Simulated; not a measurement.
**ScSi2: response to strain**

Aim: deform ScSi2 (equal xx and yy strain of -2 %) and compute stress, forces and field gradients with LAPW, PAW and all-electron datasets made for the crystal.

Method: DFT PBEsol, scalar-relativistic.

## 1. The starting structure

Symmetry: P6/mmm, No. 191, hexagonal system. Conventional cell: a = 3.660 Å, b = 3.660 Å, c = 3.870 Å, α = 90.00°, β = 90.00°, γ = 120.00°. Around Sc (site symmetry 6/mmm) lie 12 Si at 2.87 Å. Around Si (site symmetry -6m2) lie 3 Si at 2.11 Å and 6 Sc at 2.87 Å.

Structure file:

```xyz
3
Lattice="3.6600 0.0000 0.0000 -1.8300 3.1697 0.0000 0.0000 0.0000 3.8700" Properties=species:S:1:pos:R:3 pbc="T T T"
Sc    0.0000    0.0000    0.0000
Si    0.0000    2.1131    1.9350
Si    1.8300    1.0566    1.9350
```

Atoms are numbered in the order of the input: Sc1, Si2, Si3.

## 2. The deformed structure

Space group P6/mmm before, P6/mmm after.

## 3. All-electron LAPW

Contents of input.yaml:

```yaml
crystal:
  lattice:
    - [3.5867987364, 0.0, 0.0]
    - [-1.7933993682, 3.106258824, 0.0]
    - [0.0, 0.0, 3.87]
  atoms:
    - { symbol: Sc, position: [0.0, 0.0, 0.0] }
    - { symbol: Si, position: [0.3333333333, 0.6666666667, 0.5] }
    - { symbol: Si, position: [0.6666666667, 0.3333333333, 0.5] }
kpoints:
  mp_grid: { grid: [13, 13, 11] }
  band_path:
    path:
      - [0.0, 0.0, 0.0]
      - [0.5, 0.0, 0.0]
      - [0.3333333333, 0.3333333333, 0.0]
      - [0.0, 0.0, 0.0]
      - [0.0, 0.0, 0.5]
      - [0.5, 0.0, 0.5]
      - [0.3333333333, 0.3333333333, 0.5]
      - [0.0, 0.0, 0.5]
      - [0.5, 0.0, 0.5]
    npoints: 5
scf:
  occupations: { method: fermi_dirac, width: 0.05 }
hamiltonian:
  xc: pbesol
  pseudopotentials: { kind: all_electron, lapw: { basis_error: 0.001 } }
output:
  forces: true
  stress: true
  eigenvalues: true
```

The run is started by

```bash
$ dft run input.yaml --threads 1 --pin off --max-ram 4096MiB --backend cpu --events-out ev --progress --plain --runs-dir out
```

Standard output, cut to the lines that bear on the results:

```text
LAPW: plane waves up to 9.147 Å⁻¹, error target 1.0e-3 eV per atom; small_component_spin mean_spin; Si in spheres of 1.035 Å, 12 of its electrons in bands, Dirac shells []; Sc in spheres of 1.176 Å, 19 of its electrons in bands, Dirac shells []
[...]
Pseudopotentials: kind: all_electron
Pseudopotential: Sc, LAPW, valence charge 19, Koelling and Harmon's equation, gaussian nucleus
Pseudopotential: Si, LAPW, valence charge 12, Koelling and Harmon's equation, gaussian nucleus
Functional definition: PBEsol
[...]
Crystal: 3 atoms, lattice volume = 43.118 Å³
Basis set: ecut = 318.801289503595 eV, 563 PW (Γ), exchange–correlation at level 2
Bands: 26, of which v1, the nominal top of the filled ones, is band 22 counted from 1 (21 counted from 0)
Symmetry: 24 space group operations
Space group: P6/mmm (ITA 191), of the structure as read, at distance tolerance 3.5e-5 Å
k-points: 126 of 1859
[...]
SCF iter   1: F=—  HF=-36527.639117 eV  |F-HF|=—  |Δ(HF+E_count)|=         —  Δρ=4.18e-2  dr2=1.48e0  ethr=3.43e-3  ⟨swp⟩=2.0  Hψ=21677  notcnv=0
[...]
the basis was enlarged: its passes take 256.5 KiB over the memory plan, 1 of 1 planned eigensolver slots
[...]
SCF iter   9: F=-36527.210112 eV  HF=-36527.210112 eV  |F-HF|=4.93e-9  |Δ(HF+E_count)|=   1.09e-7  Δρ=4.00e-6  dr2=1.16e-8  ethr=6.81e-10  ⟨swp⟩=2.3  Hψ=9471  notcnv=0
[...]
NSCF: frozen V_eff on 41 k-points
SCF converged after 9 iterations
Free energy (F): -36527.210112 eV
[...]
E sigma→0 (E₀):  -36527.202532 eV
Entropy (-TS):   -0.015161 eV (-5.054 meV/atom)
Fermi energy:    14.446885 eV
[...]
--- Forces (eV/Å), atoms counted from 1 ---
  atom   1  Sc     0.00000000     0.00000000     0.00000000
  atom   2  Si     0.00000000    -0.00000000     0.00000000
  atom   3  Si     0.00000000     0.00000000    -0.00000000
[...]
--- Stress (GPa, compression-positive) ---
       47.655576      -0.000000      -0.000000
        0.000000      47.655576       0.000000
       -0.000000       0.000000      -0.443326
  P = ⅓ Tr σ = 31.6226 GPa (316.226 kbar)
--- Band table (eV; the first three rows and the last of 126) ---
  k-point 0: bands = ["-453.4329", "-367.7047", "-367.7047", "-367.6951", "-119.3325", "-119.2984", "-75.6307", "-75.6307", "-75.5609", "-75.5421", "-75.5400", "-75.5400", "-34.8159", "-13.6412", "-13.5346", "-13.5346", "0.2904", "10.6572", "11.0235", "11.0235", "12.1511", "15.5934", [...]
[...]
```

It took 46 s on 1 thread of Arm Neoverse V1, shared host; peak memory 0.57 GiB.

In short: pressure 31.62 GPa; no gap.

## 4. Frozen-core PAW

Contents of input.yaml:

```yaml
crystal:
  lattice:
    - [3.5867987364, 0.0, 0.0]
    - [-1.7933993682, 3.106258824, 0.0]
    - [0.0, 0.0, 3.87]
  atoms:
    - { symbol: Sc, position: [0.0, 0.0, 0.0] }
    - { symbol: Si, position: [0.3333333333, 0.6666666667, 0.5] }
    - { symbol: Si, position: [0.6666666667, 0.3333333333, 0.5] }
kpoints:
  mp_grid: { grid: [13, 13, 11] }
scf:
  occupations: { method: fermi_dirac, width: 0.05 }
hamiltonian:
  xc: pbesol
  pseudopotentials: { kind: paw }
output:
  forces: true
  stress: true
  eigenvalues: true
  efg: { contact_densities: true }
  write_density: true
  write_potential: true
  elf: true
  volumetric_format: npy
```

The run is started by

```bash
$ dft run input.yaml --threads 1 --pin off --max-ram 4096MiB --backend cpu --events-out ev --progress --plain --runs-dir out
```

Standard output, cut to the lines that bear on the results:

```text
[...]
Pseudopotentials: kind: paw
Pseudopotential: Sc, paw, valence charge 11, recommended cutoff 420 eV (normal)
Pseudopotential: Si, paw, valence charge 4, recommended cutoff 420 eV (normal)
Functional definition: PBEsol
[...]
Crystal: 3 atoms, lattice volume = 43.118 Å³
Basis set: ecut = 420 eV, 835 PW (Γ), exchange–correlation on 48×48×54 points (8 copies of the dense FFT grid, shifted against one another)
Bands: 14, of which v1, the nominal top of the filled ones, is band 10 counted from 1 (9 counted from 0)
Symmetry: 24 space group operations
Space group: P6/mmm (ITA 191), of the structure as read, at distance tolerance 3.5e-5 Å
k-points: 126 of 1859
[...]
SCF iter   1: F=—  HF=-3354.509293 eV  |F-HF|=—  |Δ(HF+E_count)|=         —  Δρ=3.13e-3  dr2=7.19e-3  ethr=1.77e-3  ⟨swp⟩=5.2  Hψ=10462  notcnv=0
[...]
--- Stress (GPa, compression-positive) ---
       47.889054       0.000000      -0.000000
        0.000000      47.889054      -0.000000
       -0.000000      -0.000000      -0.422153
  P = ⅓ Tr σ = 31.7853 GPa (317.853 kbar)
--- PAW observables at the nuclei: V_zz in 10²¹ V/m², potentials from the cell's mean, atoms counted from 1 ---
  atom   1  Sc V_zz =    -0.103405   η = 0.0000   by run symmetry: allowed
            electrostatic potential = -2372.854011 V   contact ρ = 48422.571870 e/Å³
  atom   2  Si V_zz =    +1.544521   η = 0.0000   by run symmetry: allowed
            electrostatic potential = -1365.764721 V   contact ρ = 12759.846926 e/Å³
  atom   3  Si V_zz =    +1.544521   η = 0.0000   by run symmetry: allowed
            electrostatic potential = -1365.764721 V   contact ρ = 12759.846926 e/Å³
--- Band table (eV; the first three rows and the last of 126) ---
  k-point 0: bands = ["-36.1305", "-14.9590", "-14.8518", "-14.8518", "-1.0257", "9.3419", "9.7087", "9.7087", "10.8308", "14.2717", "14.2717", "14.8124", "14.8206", "14.8206"]
[...]
```

Run time: 7.1 s. Hardware: 1 thread of Arm Neoverse V1, shared host; peak memory 0.39 GiB.

Result: pressure 31.79 GPa; no gap; Vzz Sc1 -0.10 (η = 0.00), Si2 1.54 (η = 0.00) (10²¹ V/m²).

Density in a lattice plane of the grid's cell (edges 3.59 and 3.59 Å, at 0.500 of the third edge), which holds Si.

Ten even steps from '0' (0.07 e/Å³) to '9' (0.71 e/Å³):
```
111123456899987654321111
111234567788876543221111
122344556666665543221111
233455443333455543322222
344554321112355544332223
456653200012456654433344
677653100024677765544455
888752100246888776555667
998753222468998875555678
998754345789998754345789
987655557889986422235789
876655567788864200125788
655444556777642000135677
444333445665421000235665
332223344555321112345544
222222334555433334455433
111112234556666665544322
111112234567888776543211
111112345678999865432111
111112346789998764321111
```
Columns run along the first of these edges and rows up along the second, over one cell in 24 and 20 even steps from the bottom left corner. Atoms in the plane (fractional): Si at (0.33, 0.67), Si at (0.67, 0.33).

ELF in the same plane.

Ten even steps from ' ' (0.19) to '@' (0.87):
```
  ....::--==**##%%@@@@@@@@@@%%%%##++==--::....  
....::--==++**######%%%%%%####****==--::::......
::::--====++++++==========++++++++==----::::....
--====++++==--::..........--==++++++==----::::--
++++**++==::..            ::==****++++==----====
######**==..    ::..    ::==**####****++====++**
%%%%%%**--..  ..--....::==##%%%%%%##**++++++**##
@@@@%%**--..  ......::++%%@@@@%%%%**++==++**##%%
@@@@%%**--..      --++%%@@@@@@%%**==----==**%%@@
@@@@%%**--..  ..--**%%@@@@@@%%**--..  ..--**%%@@
@@@@%%**==----==**%%@@@@@@%%++--      ..--**%%@@
@@%%##**++==++**%%%%@@@@%%++::......  ..--**%%@@
%%##**++++++**##%%%%%%##==::....--..  ..--**%%%%
##**++====++****####**==::    ..::    ..==**####
++====----==++++****==::            ..::==++**++
----::::----==++++++==--..........::--==++++====
::....::::----==++++++++==========++++++====--::
........::::--==****####%%%%%%######**++==--::..
    ....::--==++##%%%%@@@@@@@@@@%%##**==--::....
    ....::--++**%%%%@@@@@@@@@@%%%%**++--::....  
```
Columns run along the first of these edges and rows up along the second, over one cell in 24 and 20 even steps from the bottom left corner. Atoms in the plane (fractional): Si at (0.33, 0.67), Si at (0.67, 0.33).

Both are smooth fields of the valence electrons: close to the nuclei they are not physical.

Maxima of ELF outside the ion cores: 0.87 on the Si–Si line, 1.0 Å from Si.

## 5. Datasets made for this crystal

Edit input.yaml of step 4 so:

```diff
@@ -15,3 +15,3 @@
   xc: pbesol
-  pseudopotentials: { kind: paw }
+  pseudopotentials: { kind: all_electron, datasets: crystal }
 output:
@@ -21,5 +21 @@
   efg: { contact_densities: true }
-  write_density: true
-  write_potential: true
-  elf: true
-  volumetric_format: npy
```

The run is started by

```bash
$ dft run input.yaml --threads 1 --pin off --max-ram 4096MiB --backend cpu --events-out ev --progress --plain --runs-dir out
```

Standard output, cut to the lines that bear on the results:

```text
[...]
Pseudopotentials: kind: all_electron
Pseudopotential: Sc, paw, valence charge 11, recommended cutoff 240 eV (normal), Koelling and Harmon's equation, gaussian nucleus
Pseudopotential: Si, paw, valence charge 4, recommended cutoff 240 eV (normal), Koelling and Harmon's equation, gaussian nucleus
Functional definition: PBEsol
[...]
Crystal: 3 atoms, lattice volume = 43.118 Å³
Basis set: ecut = 240 eV, 363 PW (Γ), exchange–correlation on 40×40×40 points (8 copies of the dense FFT grid, shifted against one another)
Bands: 14, of which v1, the nominal top of the filled ones, is band 10 counted from 1 (9 counted from 0)
Symmetry: 24 space group operations
Space group: P6/mmm (ITA 191), of the structure as read, at distance tolerance 3.5e-5 Å
k-points: 126 of 1859
[...]
--- Stress (GPa, compression-positive) ---
       47.645239      -0.000000      -0.000000
        0.000000      47.645239      -0.000000
       -0.000000      -0.000000      -0.446391
  P = ⅓ Tr σ = 31.6147 GPa (316.147 kbar)
--- PAW observables at the nuclei: V_zz in 10²¹ V/m², potentials from the cell's mean, atoms counted from 1 ---
  atom   1  Sc V_zz =    -0.157702   η = 0.0000   by run symmetry: allowed
            electrostatic potential = -2371.507929 V   contact ρ = 48467.923774 e/Å³
  atom   2  Si V_zz =    +1.343321   η = 0.0000   by run symmetry: allowed
            electrostatic potential = -1363.790540 V   contact ρ = 12768.750115 e/Å³
  atom   3  Si V_zz =    +1.343321   η = 0.0000   by run symmetry: allowed
            electrostatic potential = -1363.790540 V   contact ρ = 12768.750115 e/Å³
--- Band table (eV; the first three rows and the last of 126) ---
  k-point 0: bands = ["-34.8155", "-13.6409", "-13.5343", "-13.5343", "0.2904", "10.6572", "11.0235", "11.0235", "12.1511", "15.5934", "15.5934", "16.1254", "16.1389"]
[...]
```

It took 13 s on 1 thread of Arm Neoverse V1, shared host; peak memory 0.47 GiB.

In short: pressure 31.61 GPa; no gap; Vzz Sc1 -0.16 (η = 0.00), Si2 1.34 (η = 0.00) (10²¹ V/m²).

## 6. Stress and forces compared

Stress (GPa, compression positive):

| method | xx | yy | zz | yz | xz | xy |
| --- | --- | --- | --- | --- | --- | --- |
| LAPW | 47.66 | 47.66 | -0.44 | 0.00 | 0.00 | 0.00 |
| PAW | 47.89 | 47.89 | -0.42 | 0.00 | 0.00 | 0.00 |
| crystal datasets | 47.65 | 47.65 | -0.45 | 0.00 | 0.00 | 0.00 |

```
          method  pressure (GPa)  Vzz Sc1 (10²¹ V/m²)  Vzz Si2 (10²¹ V/m²)  SCF cycles, by the record's count
            LAPW           31.62                    –                    –                                  9
             PAW           31.79                -0.10                 1.54                                  6
crystal datasets           31.61                -0.16                 1.34                                  9
```

## 7. Outcome

| quantity | value |
| --- | --- |
| pressure | LAPW 31.62, PAW 31.79, crystal datasets 31.61 GPa |
| largest shear or deviatoric stress (LAPW) | 32.07 GPa |

In words: The largest part of the stress beyond the pressure is 32.07 GPa in size, in the zz component; the atoms are carried along and not relaxed. No run of the undeformed cell stands beside it, so pressure and stress hold what the given cell had before the change, as far as its symmetry allows. PAW: stress within 0.24 GPa of LAPW. Crystal datasets: stress within 0.02 GPa of LAPW.
